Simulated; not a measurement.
# GePd2: a trial structure relaxed

Where does this trial cell of GePd2 go when cell and atoms are let free?

Computed with an electronic-structure code (DFT PBE, scalar-relativistic, plane waves, PAW, unless a step's input says otherwise).

3 further runs of the same task are left out: 2 that didn't finish, 1 set aside as unsound or not needed. Runs told in other sessions of the task aren't counted.

## (1) The structure to begin with

The structure is hexagonal, space group P-62m (No. 189). The conventional cell has a = 6.693 Å, b = 6.693 Å, c = 3.498 Å, α = 90.00°, β = 90.00°, γ = 120.00°. Ge (site symmetry -6) has 9 Pd at 2.48 to 2.70 Å in its first shell of neighbours. Ge (site symmetry -62m) has 9 Pd at 2.50 to 2.63 Å in its first shell of neighbours. Pd (site symmetry m2m) has 5 Ge at 2.63 to 2.70 Å and 6 Pd at 2.87 to 2.91 Å in its first shell of neighbours. Pd (site symmetry m2m) is surrounded by 4 Ge at 2.48 to 2.50 Å.

Coordinates:

```xyz
9
Lattice="6.6931 0.0000 0.0000 -3.3466 5.7964 0.0000 0.0000 0.0000 3.4979" Properties=species:S:1:pos:R:3 pbc="T T T"
Ge    3.3466    1.9321    0.0000
Ge    0.0000    3.8643    0.0000
Ge    0.0000    0.0000    1.7490
Pd    4.0586    0.0000    1.7490
Pd    1.3173    2.2816    1.7490
Pd   -2.0293    3.5149    1.7490
Pd   -0.8922    1.5453    0.0000
Pd    2.4544    4.2511    0.0000
Pd    1.7844    0.0000    0.0000
```

The start is a polymorph listed in a database, not an invented cell.

## (2) A first look at the guess

Contents of input.yaml:

```yaml
crystal:
  lattice:
    - [6.69313917, 0.0, 0.0]
    - [-3.34656958, 5.79642855, 0.0]
    - [0.0, 0.0, 3.49794078]
  atoms:
    - { symbol: Ge, position: [0.66666667, 0.33333333, 0.0] }
    - { symbol: Ge, position: [0.33333333, 0.66666667, 0.0] }
    - { symbol: Ge, position: [0.0, 0.0, 0.5] }
    - { symbol: Pd, position: [0.60638236, 0.0, 0.5] }
    - { symbol: Pd, position: [0.39361764, 0.39361764, 0.5] }
    - { symbol: Pd, position: [0.0, 0.60638236, 0.5] }
    - { symbol: Pd, position: [0.0, 0.26660061, 0.0] }
    - { symbol: Pd, position: [0.73339939, 0.73339939, 0.0] }
    - { symbol: Pd, position: [0.26660061, 0.0, 0.0] }
basis:
  ecutwfc: 420
kpoints:
  mp_grid: { grid: [3, 3, 6] }
hamiltonian:
  xc: pbe
scf:
  occupations: { method: gaussian, width: 0.1 }
  lower_state_search: "off"
output:
  forces: true
  stress: true
  eigenvalues: true
```

Run with:

```bash
$ dft run input.yaml --threads 1 --pin off --max-ram 2560MiB --backend cpu --events-out ev --progress --plain --runs-dir out
```

Standard output (excerpt; [...] marks lines left out):

```text
[...]
SCF converged after 7 iterations
Free energy (F): -54726.775094 eV
[...]
E sigma→0 (E₀):  -54726.765873 eV
Entropy (-TS):   -0.018441 eV (-2.049 meV/atom)
Fermi energy:    17.953414 eV
[...]
--- Forces (eV/Å), atoms counted from 1 ---
  atom   1  Ge     0.00000000    -0.00000000     0.00000000
  atom   2  Ge    -0.00000000     0.00000000     0.00000000
  atom   3  Ge    -0.00000000     0.00000000     0.00000000
  atom   4  Pd    -0.01465877     0.00000000     0.00000000
  atom   5  Pd     0.00732938     0.01269486     0.00000000
  atom   6  Pd     0.00732938    -0.01269486     0.00000000
  atom   7  Pd    -0.02471946     0.04281535     0.00000000
  atom   8  Pd    -0.02471946    -0.04281535     0.00000000
[...]
--- Stress (GPa, compression-positive) ---
        3.735855       0.000000       0.000000
       -0.000000       3.735855       0.000000
        0.000000       0.000000       4.042346
  P = ⅓ Tr σ = 3.8380 GPa (38.380 kbar)
--- Band table (eV; the first three rows and the last of 12) ---
[...]
```

It took 13 s on 1 thread of Arm Neoverse V2, shared host; peak memory 0.41 GiB.

The probe gives pressure 3.8 GPa, largest force 0.05 eV/Å, gap on this mesh none (metal). The coarse relaxation is skipped.

## (3) Spin check on a coarse mesh

Contents of input.yaml:

```yaml
crystal:
  lattice:
    - [6.69313917, 0.0, 0.0]
    - [-3.34656958, 5.79642855, 0.0]
    - [0.0, 0.0, 3.49794078]
  atoms:
    - { symbol: Ge, position: [0.66666667, 0.33333333, 0.0] }
    - { symbol: Ge, position: [0.33333333, 0.66666667, 0.0] }
    - { symbol: Ge, position: [0.0, 0.0, 0.5] }
    - { symbol: Pd, position: [0.60638236, 0.0, 0.5], spin: 1.0 }
    - { symbol: Pd, position: [0.39361764, 0.39361764, 0.5], spin: 1.0 }
    - { symbol: Pd, position: [0.0, 0.60638236, 0.5], spin: 1.0 }
    - { symbol: Pd, position: [0.0, 0.26660061, 0.0], spin: 1.0 }
    - { symbol: Pd, position: [0.73339939, 0.73339939, 0.0], spin: 1.0 }
    - { symbol: Pd, position: [0.26660061, 0.0, 0.0], spin: 1.0 }
basis:
  ecutwfc: 420
kpoints:
  mp_grid: { grid: [3, 3, 6] }
hamiltonian:
  xc: pbe
scf:
  occupations: { method: gaussian, width: 0.1 }
  lower_state_search: "off"
output:
  forces: true
  stress: true
  eigenvalues: true
  populations: true
magnetization:
  spin_polarized: true
```

Run with:

```bash
$ dft run input.yaml --threads 1 --pin off --max-ram 2560MiB --backend cpu --events-out ev --progress --plain --runs-dir out
```

Standard output (excerpt; [...] marks lines left out):

```text
[...]
SCF converged after 15 iterations
Magnetization: -0.0000 μB (75.0000 up, 75.0000 down)
Absolute magnetization: 0.0000 μB (∫|ρ↑−ρ↓|, with the PAW one-centre terms)
Spin contamination: 0.0000 ħ² per cell (⟨S²⟩ above its minimum at these occupations)
[...]
Free energy (F): -54726.775094 eV
[...]
E sigma→0 (E₀):  -54726.765873 eV
Entropy (-TS):   -0.018441 eV (-2.049 meV/atom)
Fermi energy:    17.953421 eV
[...]
--- Forces (eV/Å), atoms counted from 1 ---
  atom   1  Ge     0.00000000    -0.00000000     0.00000000
  atom   2  Ge    -0.00000000     0.00000000     0.00000000
  atom   3  Ge    -0.00000000    -0.00000000     0.00000000
  atom   4  Pd    -0.01463389     0.00000000     0.00000000
  atom   5  Pd     0.00731695     0.01267332     0.00000000
  atom   6  Pd     0.00731695    -0.01267332     0.00000000
  atom   7  Pd    -0.02471507     0.04280776     0.00000000
  atom   8  Pd    -0.02471507    -0.04280776     0.00000000
[...]
--- Stress (GPa, compression-positive) ---
        3.735821      -0.000000       0.000000
       -0.000000       3.735821       0.000000
        0.000000       0.000000       4.042394
  P = ⅓ Tr σ = 3.8380 GPa (38.380 kbar)
--- Band table (eV; the first three rows and the last of 24) ---
[...]
--- Löwdin populations: 9 sites ---
  site symbol       q [e]    m [muB]
     0     Ge     14.9933    -0.0000
     1     Ge     14.9933    -0.0000
     2     Ge     15.1106     0.0000
     3     Pd     17.3363     0.0000
     4     Pd     17.3363     0.0000
     5     Pd     17.3363     0.0000
     6     Pd     17.3112    -0.0000
     7     Pd     17.3112    -0.0000
     8     Pd     17.3112    -0.0000
  spilling = 0.006402 (of n_electrons = 150.000000)
```

Wall time 60 s (1 thread of Arm Neoverse V2, shared host); peak memory 0.53 GiB.

By site:

```
atom  Löwdin electrons
 Ge1             14.99
 Ge2             14.99
 Ge3             15.11
 Pd4             17.34
 Pd5             17.34
 Pd6             17.34
 Pd7             17.31
 Pd8             17.31
 Pd9             17.31
```

The Löwdin counts miss 0.96 of the 150 electrons, which the atomic orbitals do not span, so they are no charges.

The same cell is solved with trial moments on Pd. The largest site moment that stays is 0.00 μB and the cell's total 0.00 μB. The workflow keeps spin only above 0.25 μB on a site, so the next run goes without spin.

[end of part 1 of 2]
